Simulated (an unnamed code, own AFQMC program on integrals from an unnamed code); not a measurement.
# GeHO (doublet): AFQMC on the coupled-cluster ladder, cc-pVTZ

How near does AFQMC come to the top of the ladder for GeHO (doublet)?

Method: cc-pVTZ, frozen cores; program: unnamed code, Gaussian basis, and an in-house AFQMC program on its integrals; all values are calculated.

The runs, in order: PBE (unrestricted); r2SCAN (unrestricted); PBE0 (unrestricted); B3LYP (unrestricted); CCSD(T) on UHF; wB97M-V (unrestricted); B2PLYP (unrestricted); CCSDT(Q) on UHF; CCSD(T) on UHF; CCSD(T) on UHF; Phaseless AFQMC, CISD trial on UHF; Phaseless AFQMC, single-determinant trial on UHF; Free-projection AFQMC, CISD trial on UHF.

## (1) The system

The geometry is a PBE0/def2-TZVP stationary point (not a proven minimum). No spin-orbit coupling is included. The filled d shell of Ge may be among the frozen orbitals whatever the setting's name suggests; the logs give the count.

3 atoms, charge 0, spin multiplicity 2.

Atoms are counted from 1 here; the program's logs count them from 0.

Bond lengths: Ge1–O2 1.651 Å, Ge1–H3 1.599 Å. Angles: O2–Ge1–H3 112.9°.

## (2) PBE (unrestricted)

Input file in.yaml:

```yaml
crystal:
  periodic: [false, false, false]
  atoms:
    - {symbol: Ge, position_ang: [0.000000, -0.040516, 0.285357]}
    - {symbol: O, position_ang: [0.000000, 0.097280, -1.360296]}
    - {symbol: H, position_ang: [0.000000, 1.375714, 1.027442]}
basis:
  gaussian: {orbitals: cc-pVTZ}
magnetization: {spin_polarized: true, initial_magnetization: 1}
hamiltonian: {xc: {name: PBE}}
output: {orbitals: {seedname: orbitals}}
```

Started as:

```
$ dft run in.yaml --threads 1 --pin off --events-out ev --progress --plain --max-ram 5632MiB --backend cpu
```

Standard output:

```text
Functional definition: PBE
  name "PBE"
  cite "Perdew, Burke & Ernzerhof, Phys. Rev. Lett. 77, 3865 (1996) doi:10.1103/PhysRevLett.77.3865"
  parent pbe
  parameter kappa = 0.804
  parameter beta = 0.06672455060314922
  exchange = pbe_x(kappa = kappa, mu = beta*pi^2/3)
  correlation = pbe_c(beta = beta)
584 factors; their error is unknown
mean field evaluation 1: about -58559.5157 eV, gradient 5.6e1 eV
mean field evaluation 2: about -58379.1593 eV, gradient 1.4e2 eV
mean field evaluation 4: about -58564.8484 eV, gradient 3.6e1 eV
mean field evaluation 8: about -58571.1168 eV, gradient 4.3e-1 eV
mean field evaluation 16: about -58571.1085 eV, gradient 7.8e-5 eV
mean field -58571.10849148 eV, -2152.4485361386 hartree, gradient 2.7e-5 eV, S^2 0.754210; 0 other end points of the search recorded, 0 dependent functions left out
reference -58571.10851974 eV, -2152.4485371770 hartree; 21, 20 occupied and 66, 67 virtual orbitals, 584 factors
Total energy: -58571.10851974 eV, -2152.4485371770 hartree
```

Run time: 3.3 s. Hardware: 1 thread of AMD EPYC 7R13 (Zen 3), shared host; peak memory 0.73 GiB.

From the report: ⟨S²⟩ of the determinant 0.754 (pure doublet: 0.75).

## (3) r2SCAN (unrestricted)

Changes to in.yaml since step 2:

```diff
@@ -9,3 +9,2 @@
 magnetization: {spin_polarized: true, initial_magnetization: 1}
-hamiltonian: {xc: {name: PBE}}
-output: {orbitals: {seedname: orbitals}}
+hamiltonian: {xc: {name: r2SCAN}}
```

Same command.

Standard output:

```text
Functional definition: r2SCAN
  name "r2SCAN"
  cite "Furness, Kaplan, Ning, Perdew & Sun, J. Phys. Chem. Lett. 11, 8208 (2020) doi:10.1021/acs.jpclett.0c02405"
  cite "Furness, Kaplan, Ning, Perdew & Sun, J. Phys. Chem. Lett. 11, 9248 (2020) doi:10.1021/acs.jpclett.0c03077"
  parent r2scan
  parameter k0 = 0.174
  parameter k1 = 0.065
  parameter a1 = 4.9479
  exchange = r2scan_x(k0 = k0, k1 = k1, a1 = a1)
  correlation = r2scan_c
584 factors; their error is unknown
mean field evaluation 1: about -58570.1953 eV, gradient 5.1e1 eV
mean field evaluation 2: about -58411.8747 eV, gradient 1.4e2 eV
mean field evaluation 4: about -58578.3383 eV, gradient 2.0e1 eV
mean field evaluation 8: about -58580.3994 eV, gradient 1.9e-1 eV
mean field evaluation 16: about -58580.3945 eV, gradient 1.0e-3 eV
mean field -58580.39452066 eV, -2152.7897914169 hartree, gradient 4.8e-5 eV, S^2 0.761631; 0 other end points of the search recorded, 0 dependent functions left out
reference -58580.39453176 eV, -2152.7897918248 hartree; 21, 20 occupied and 66, 67 virtual orbitals, 584 factors
Total energy: -58580.39453176 eV, -2152.7897918248 hartree
```

It took 3.1 s on 1 thread of AMD EPYC 7R13 (Zen 3), shared host; peak memory 0.73 GiB.

From the report: ⟨S²⟩ of the determinant 0.762 (pure doublet: 0.75).

## (4) PBE0 (unrestricted)

Changes to in.yaml since step 3:

```diff
@@ -9,2 +9,3 @@
 magnetization: {spin_polarized: true, initial_magnetization: 1}
-hamiltonian: {xc: {name: r2SCAN}}
+hamiltonian: {xc: {name: PBE0}}
+output: {orbitals: {seedname: orbitals}}
```

The command is unchanged.

Standard output:

```text
Functional definition: PBE0
  name "PBE0"
  cite "Adamo & Barone, J. Chem. Phys. 110, 6158 (1999) doi:10.1063/1.478522"
  cite "Perdew, Burke & Ernzerhof, Phys. Rev. Lett. 77, 3865 (1996) doi:10.1103/PhysRevLett.77.3865"
  parent pbe
  parameter a = 0.25
  parameter kappa = 0.804
  parameter beta = 0.06672455060314922
  exchange = (1 - a)*pbe_x(kappa = kappa, mu = beta*pi^2/3) + a*exact_x
  correlation = pbe_c(beta = beta)
641 factors; their error is unknown
mean field evaluation 1: about -58562.8564 eV, gradient 4.8e1 eV
mean field evaluation 2: about -58439.8531 eV, gradient 1.4e2 eV
mean field evaluation 4: about -58571.6686 eV, gradient 7.3e0 eV
mean field evaluation 8: about -58571.9414 eV, gradient 1.0e-1 eV
mean field evaluation 16: about -58572.1479 eV, gradient 1.3e-3 eV
mean field -58572.14793709 eV, -2152.4867350603 hartree, gradient 5.4e-5 eV, S^2 0.761540; 0 other end points of the search recorded, 0 dependent functions left out
reference -58572.14795840 eV, -2152.4867358435 hartree; 21, 20 occupied and 66, 67 virtual orbitals, 641 factors
Total energy: -58572.14795840 eV, -2152.4867358435 hartree
```

Run time: 1.9 s. Hardware: 1 thread of AMD EPYC 7R13 (Zen 3), shared host; peak memory 0.73 GiB.

From the report: ⟨S²⟩ of the determinant 0.762 (pure doublet: 0.75).

## (5) B3LYP (unrestricted)

Changes to in.yaml since step 4:

```diff
@@ -9,3 +9,2 @@
 magnetization: {spin_polarized: true, initial_magnetization: 1}
-hamiltonian: {xc: {name: PBE0}}
-output: {orbitals: {seedname: orbitals}}
+hamiltonian: {xc: {name: B3LYP}}
```

Same command.

Standard output (excerpt; [...] marks lines left out):

```text
Functional definition: B3LYP
  name "B3LYP"
  cite "Stephens, Devlin, Chabalowski & Frisch, J. Phys. Chem. 98, 11623 (1994) doi:10.1021/j100096a001"
  cite "Becke, Phys. Rev. A 38, 3098 (1988) doi:10.1103/PhysRevA.38.3098"
  cite "Lee, Yang & Parr, Phys. Rev. B 37, 785 (1988) doi:10.1103/PhysRevB.37.785"
  cite "Vosko, Wilk & Nusair, Can. J. Phys. 58, 1200 (1980) doi:10.1139/p80-159"
[...]
641 factors; their error is unknown
[...]
mean field -58582.93248795 eV, -2152.8830599945 hartree, gradient 2.5e-5 eV, S^2 0.759651; 0 other end points of the search recorded, 0 dependent functions left out
reference -58582.93266441 eV, -2152.8830664791 hartree; 21, 20 occupied and 66, 67 virtual orbitals, 641 factors
Total energy: -58582.93266441 eV, -2152.8830664791 hartree
```

Wall time 1.7 s (1 thread of AMD EPYC 7R13 (Zen 3), shared host); peak memory 0.73 GiB.

From the report: ⟨S²⟩ of the determinant 0.760 (pure doublet: 0.75).

## (6) CCSD(T) on UHF

Changes to in.yaml since step 5:

```diff
@@ -9,2 +9,2 @@
 magnetization: {spin_polarized: true, initial_magnetization: 1}
-hamiltonian: {xc: {name: B3LYP}}
+correlation: {method: ccsd_t, electrons: outside_noble_gas, hamiltonian_folder: ham}
```

Started as:

```
$ dft run in.yaml --threads 1 --pin off --events-out ev --progress --plain --max-ram 16896MiB --backend cuda --devices 0, --max-vram 18GiB
```

Standard output (excerpt; [...] marks lines left out):

```text
Functional definition: HF
  name "HF"
  cite "Fock, Z. Phys. 61, 126 (1930) doi:10.1007/BF01340294"
  parent pbe
[...]
541 factors; integrals over basis functions are off by at most 1.3e-3 eV
[...]
mean field -58526.69281632 eV, -2150.8162901827 hartree, gradient 1.4e-8 eV, S^2 0.808580; 19 other end points of the search recorded, 0 dependent functions left out
determinant -58526.69281632 eV, -2150.8162901827 hartree, with singles and doubles -58535.90860052 eV, -2151.1549640053 hartree
determinant -58526.69281257 eV, -2150.8162900448 hartree, with singles and doubles -58535.90964256 eV, -2151.1550022994 hartree
determinant -58526.31868547 eV, -2150.8025411275 hartree, with singles and doubles -58535.78935018 eV, -2151.1505816360 hartree
determinant -58525.51477372 eV, -2150.7729979155 hartree, with singles and doubles -58533.87677569 eV, -2151.0802958198 hartree
[...]
determinant -58523.42859169 eV, -2150.6963321401 hartree, with singles and doubles -58533.27794771 eV, -2151.0582892976 hartree
determinant -58526.69281632 eV, -2150.8162901827 hartree, with singles and doubles -58535.92943206 eV, -2151.1557295503 hartree
determinant -58526.69281257 eV, -2150.8162900448 hartree, with singles and doubles -58535.92975728 eV, -2151.1557415017 hartree
determinant -58526.31868547 eV, -2150.8025411275 hartree, with singles and doubles -58535.85946705 eV, -2151.1531583833 hartree
15 core orbitals not correlated: weight in the atoms' cores, before any rotation towards them, 0.976 or more for the frozen orbitals, at most 0.026 for the correlated occupied ones
reference -58526.69281257 eV, -2150.8162900448 hartree; 6, 5 occupied and 66, 67 virtual orbitals, 541 factors
second order -8.16606186 eV of doubles, -0.00000000 eV of singles
cycle   1  -9.23694633 eV  change   -1.6e-6 eV  update   1.1e-5
perturbative correction -0.43445239 eV, -0.0159658308 hartree
Total energy: -58536.36421129 eV, -2151.1717073923 hartree
```

Run time: 15 s. Hardware: 1 × NVIDIA H100 80GB HBM3 with 1 thread of AMD EPYC 7R13 (Zen 3), shared host; peak host memory 0.87 GiB.

From the report: ⟨S²⟩ of the determinant 0.806 (pure doublet: 0.75); correlation -9.6714 eV; T1 0.098; largest double amplitude 0.09.

This run also writes the integrals to the folder ham.

## (7) wB97M-V (unrestricted)

Changes to in.yaml since step 6:

```diff
@@ -9,2 +9,3 @@
 magnetization: {spin_polarized: true, initial_magnetization: 1}
-correlation: {method: ccsd_t, electrons: outside_noble_gas, hamiltonian_folder: ham}
+hamiltonian: {xc: {name: wB97M-V}}
+output: {orbitals: {seedname: orbitals}}
```

Started as:

```
$ dft run in.yaml --threads 1 --pin off --events-out ev --progress --plain --max-ram 5632MiB --backend cpu
```

Standard output (excerpt; [...] marks lines left out):

```text
Functional definition: wB97M-V
  name "wB97M-V"
  cite "Mardirossian & Head-Gordon, J. Chem. Phys. 144, 214110 (2016) doi:10.1063/1.4952647"
  cite "Becke, J. Chem. Phys. 107, 8554 (1997) doi:10.1063/1.475007"
  cite "Vydrov & Van Voorhis, J. Chem. Phys. 133, 244103 (2010) doi:10.1063/1.3521275"
  # Of w^i u^j: cxij and so on, Table III.
[...]
  gx(w, u) = 1 - cx + cx01*u + cx10*w
  gss(w, u) = css00 + css04*u^4 + css10*w + css20*w^2 + css43*w^4*u^3
  gos(w, u) = cos00 + cos10*w + (cos20 + cos21*u)*w^2 + (cos60 + cos61*u)*w^6
[...]
      + integral(e_c_pw_mod_opposite_spin*gos(b97_w_opposite, b97_u_opposite)) + vv10(b, c)
634 factors; their error is unknown
119 factors; integrals over basis functions are off by at most 2.4e-5 eV
[...]
mean field -58577.73840604 eV, -2152.6921810048 hartree, gradient 2.3e-5 eV, S^2 0.761560; 0 other end points of the search recorded, 0 dependent functions left out
reference -58577.73844092 eV, -2152.6921822865 hartree; 21, 20 occupied and 66, 67 virtual orbitals, 634 factors
Total energy: -58577.73844092 eV, -2152.6921822865 hartree
```

Wall time 6.5 s (1 thread of AMD EPYC 7R13 (Zen 3), shared host); peak memory 0.73 GiB.

From the report: ⟨S²⟩ of the determinant 0.762 (pure doublet: 0.75).

## (8) B2PLYP (unrestricted)

Changes to in.yaml since step 7:

```diff
@@ -9,3 +9,3 @@
 magnetization: {spin_polarized: true, initial_magnetization: 1}
-hamiltonian: {xc: {name: wB97M-V}}
-output: {orbitals: {seedname: orbitals}}
+hamiltonian: {xc: {name: B2PLYP}}
+correlation: {electrons: outside_noble_gas}
```

Launched as before.

Standard output (excerpt; [...] marks lines left out):

```text
Functional definition: B2PLYP
  name "B2PLYP"
  cite "Grimme, J. Chem. Phys. 124, 034108 (2006) doi:10.1063/1.2148954"
  cite "Becke, Phys. Rev. A 38, 3098 (1988) doi:10.1103/PhysRevA.38.3098"
  cite "Lee, Yang & Parr, Phys. Rev. B 37, 785 (1988) doi:10.1103/PhysRevB.37.785"
[...]
541 factors; integrals over basis functions are off by at most 1.3e-3 eV
[...]
mean field -58566.00729324 eV, -2152.2610705612 hartree, gradient 7.2e-6 eV, S^2 0.778996; 6 other end points of the search recorded, 0 dependent functions left out
15 core orbitals not correlated: weight in the atoms' cores, before any rotation towards them, 0.984 or more for the frozen orbitals, at most 0.019 for the correlated occupied ones
reference -58566.00740496 eV, -2152.2610746666 hartree; 6, 5 occupied and 66, 67 virtual orbitals, 541 factors
second order -11.64803662 eV of doubles, -0.00000000 eV of singles
Total energy: -58569.15237485 eV, -2152.3766501782 hartree
```

Wall time 6 s (1 thread of AMD EPYC 7R13 (Zen 3), shared host); peak memory 0.73 GiB.

From the report: ⟨S²⟩ of the determinant 0.779 (pure doublet: 0.75).

## (9) CCSDT(Q) on UHF

Changes to in.yaml since step 8:

```diff
@@ -9,3 +9,2 @@
 magnetization: {spin_polarized: true, initial_magnetization: 1}
-hamiltonian: {xc: {name: B2PLYP}}
-correlation: {electrons: outside_noble_gas}
+correlation: {method: ccsdt_q, electrons: outside_noble_gas}
```

Started as:

```
$ dft run in.yaml --threads 1 --pin off --events-out ev --progress --plain --max-ram 16896MiB --backend cuda --devices 0, --max-vram 18GiB
```

Standard output (excerpt; [...] marks lines left out):

```text
Functional definition: HF
  name "HF"
  cite "Fock, Z. Phys. 61, 126 (1930) doi:10.1007/BF01340294"
  parent pbe
[...]
1035 factors; integrals over basis functions are off by at most 1.7e-7 eV
[...]
mean field -58526.69300043 eV, -2150.8162969485 hartree, gradient 5.6e-9 eV, S^2 0.808585; 19 other end points of the search recorded, 0 dependent functions left out
determinant -58526.69300043 eV, -2150.8162969485 hartree, with singles and doubles -58535.90879660 eV, -2151.1549712110 hartree
determinant -58526.69299667 eV, -2150.8162968101 hartree, with singles and doubles -58535.90983913 eV, -2151.1550095234 hartree
determinant -58526.31887192 eV, -2150.8025479793 hartree, with singles and doubles -58535.78954196 eV, -2151.1505886839 hartree
determinant -58525.51495940 eV, -2150.7730047390 hartree, with singles and doubles -58533.87698451 eV, -2151.0803034940 hartree
[...]
determinant -58526.69300043 eV, -2150.8162969485 hartree, with singles and doubles -58535.92960533 eV, -2151.1557359179 hartree
determinant -58526.69299667 eV, -2150.8162968101 hartree, with singles and doubles -58535.92993100 eV, -2151.1557478860 hartree
determinant -58526.31887192 eV, -2150.8025479793 hartree, with singles and doubles -58535.85964090 eV, -2151.1531647722 hartree
15 core orbitals not correlated: weight in the atoms' cores, before any rotation towards them, 0.976 or more for the frozen orbitals, at most 0.026 for the correlated occupied ones
reference -58526.69299667 eV, -2150.8162968101 hartree; 6, 5 occupied and 66, 67 virtual orbitals, 1035 factors
second order -8.16608124 eV of doubles, -0.00000000 eV of singles
cycle   1  -8.39346391 eV  change   -2.3e-1 eV  update   1.3e-1
[...]
cycle  25  -9.75114490 eV  change   -7.1e-7 eV  update   1.1e-6
perturbative correction -0.07340424 eV, -0.0026975561 hartree
Total energy: -58536.51754581 eV, -2151.1773423318 hartree
```

Wall time 28 s (1 × NVIDIA H100 80GB HBM3 with 1 thread of AMD EPYC 7R13 (Zen 3), shared host); peak host memory 0.91 GiB.

From the report: ⟨S²⟩ of the determinant 0.806 (pure doublet: 0.75); correlation -9.8245 eV; T1 0.109; largest double amplitude 0.13.

## (10) CCSD(T) on UHF

Changes to in.yaml since step 9:

```diff
@@ -7,4 +7,4 @@
 basis:
-  gaussian: {orbitals: cc-pVTZ}
+  gaussian: {orbitals: def2-TZVPP}
 magnetization: {spin_polarized: true, initial_magnetization: 1}
-correlation: {method: ccsdt_q, electrons: outside_noble_gas}
+correlation: {method: ccsd_t, electrons: outside_noble_gas}
```

Same command.

Standard output (excerpt; [...] marks lines left out):

```text
Functional definition: HF
  name "HF"
  cite "Fock, Z. Phys. 61, 126 (1930) doi:10.1007/BF01340294"
  parent pbe
[...]
600 factors; integrals over basis functions are off by at most 1.3e-3 eV
[...]
mean field -58525.72780075 eV, -2150.7808265143 hartree, gradient 2.8e-6 eV, S^2 0.807527; 17 other end points of the search recorded, 0 dependent functions left out
determinant -58525.72780075 eV, -2150.7808265143 hartree, with singles and doubles -58534.93582680 eV, -2151.1192152305 hartree
determinant -58525.35216973 eV, -2150.7670223291 hartree, with singles and doubles -58534.82275294 eV, -2151.1150598425 hartree
determinant -58524.54701187 eV, -2150.7374333233 hartree, with singles and doubles -58532.87782926 eV, -2151.0435852156 hartree
determinant -58524.23647414 eV, -2150.7260212724 hartree, with singles and doubles -58532.29862475 eV, -2151.0222998424 hartree
[...]
determinant -58523.14871075 eV, -2150.6860467050 hartree, with singles and doubles -58531.17443888 eV, -2150.9809867740 hartree
determinant -58522.48508430 eV, -2150.6616588829 hartree, with singles and doubles -58532.30516434 eV, -2151.0225401680 hartree
determinant -58525.72780075 eV, -2150.7808265143 hartree, with singles and doubles -58534.94785161 eV, -2151.1196571340 hartree
determinant -58525.35216973 eV, -2150.7670223291 hartree, with singles and doubles -58534.88043730 eV, -2151.1171797037 hartree
15 core orbitals not correlated: weight in the atoms' cores, before any rotation towards them, 0.976 or more for the frozen orbitals, at most 0.026 for the correlated occupied ones
reference -58525.72780075 eV, -2150.7808265143 hartree; 6, 5 occupied and 72, 73 virtual orbitals, 600 factors
second order -8.14341870 eV of doubles, -0.00000000 eV of singles
cycle   1  -9.22005207 eV  change   -1.2e-6 eV  update   2.2e-6
perturbative correction -0.43024728 eV, -0.0158112958 hartree
Total energy: -58535.37810009 eV, -2151.1354684741 hartree
```

Wall time 33 s (1 × NVIDIA H100 80GB HBM3 with 1 thread of AMD EPYC 7R13 (Zen 3), shared host); peak host memory 0.87 GiB.

From the report: ⟨S²⟩ of the determinant 0.808 (pure doublet: 0.75); correlation -9.6503 eV; T1 0.098; largest double amplitude 0.09.

## (11) CCSD(T) on UHF

Changes to in.yaml since step 10:

```diff
@@ -7,3 +7,3 @@
 basis:
-  gaussian: {orbitals: def2-TZVPP}
+  gaussian: {orbitals: "def2-QZVPP.json"}
 magnetization: {spin_polarized: true, initial_magnetization: 1}
```

The command is unchanged.

Standard output (excerpt; [...] marks lines left out):

```text
Functional definition: HF
  name "HF"
  cite "Fock, Z. Phys. 61, 126 (1930) doi:10.1007/BF01340294"
  parent pbe
[...]
1153 factors; integrals over basis functions are off by at most 9.9e-4 eV
[...]
mean field -58526.99237897 eV, -2150.8272989069 hartree, gradient 5.1e-10 eV, S^2 0.807692; 19 other end points of the search recorded, 0 dependent functions left out
determinant -58526.99237897 eV, -2150.8272989069 hartree, with singles and doubles -58536.84161503 eV, -2151.1892516559 hartree
determinant -58526.99237875 eV, -2150.8272988987 hartree, with singles and doubles -58536.84187292 eV, -2151.1892611333 hartree
determinant -58526.61876385 eV, -2150.8135688043 hartree, with singles and doubles -58536.76319631 eV, -2151.1863698214 hartree
determinant -58525.83662821 eV, -2150.7848258500 hartree, with singles and doubles -58534.82361206 eV, -2151.1150914148 hartree
[...]
determinant -58523.76380500 eV, -2150.7086510019 hartree, with singles and doubles -58534.25083990 eV, -2151.0940424262 hartree
determinant -58526.99237897 eV, -2150.8272989069 hartree, with singles and doubles -58536.78090256 eV, -2151.1870205139 hartree
determinant -58526.99237875 eV, -2150.8272988987 hartree, with singles and doubles -58536.78098215 eV, -2151.1870234388 hartree
determinant -58526.61876385 eV, -2150.8135688043 hartree, with singles and doubles -58536.72089141 eV, -2151.1848151450 hartree
15 core orbitals not correlated: weight in the atoms' cores, before any rotation towards them, 0.976 or more for the frozen orbitals, at most 0.026 for the correlated occupied ones
reference -58526.99237875 eV, -2150.8272988987 hartree; 6, 5 occupied and 155, 156 virtual orbitals, 1153 factors
second order -8.79015325 eV of doubles, -0.00000000 eV of singles
cycle   1  -9.78860698 eV  change   -3.6e-6 eV  update   3.1e-6
perturbative correction -0.48416182 eV, -0.0177926187 hartree
Total energy: -58537.26514755 eV, -2151.2048161891 hartree
```

Wall time 36 s (1 × NVIDIA H100 80GB HBM3 with 1 thread of AMD EPYC 7R13 (Zen 3), shared host); peak host memory 1 GiB.

From the report: ⟨S²⟩ of the determinant 0.807 (pure doublet: 0.75); correlation -10.2728 eV; T1 0.100; largest double amplitude 0.09.

(Part 1 of 2 ends here.)
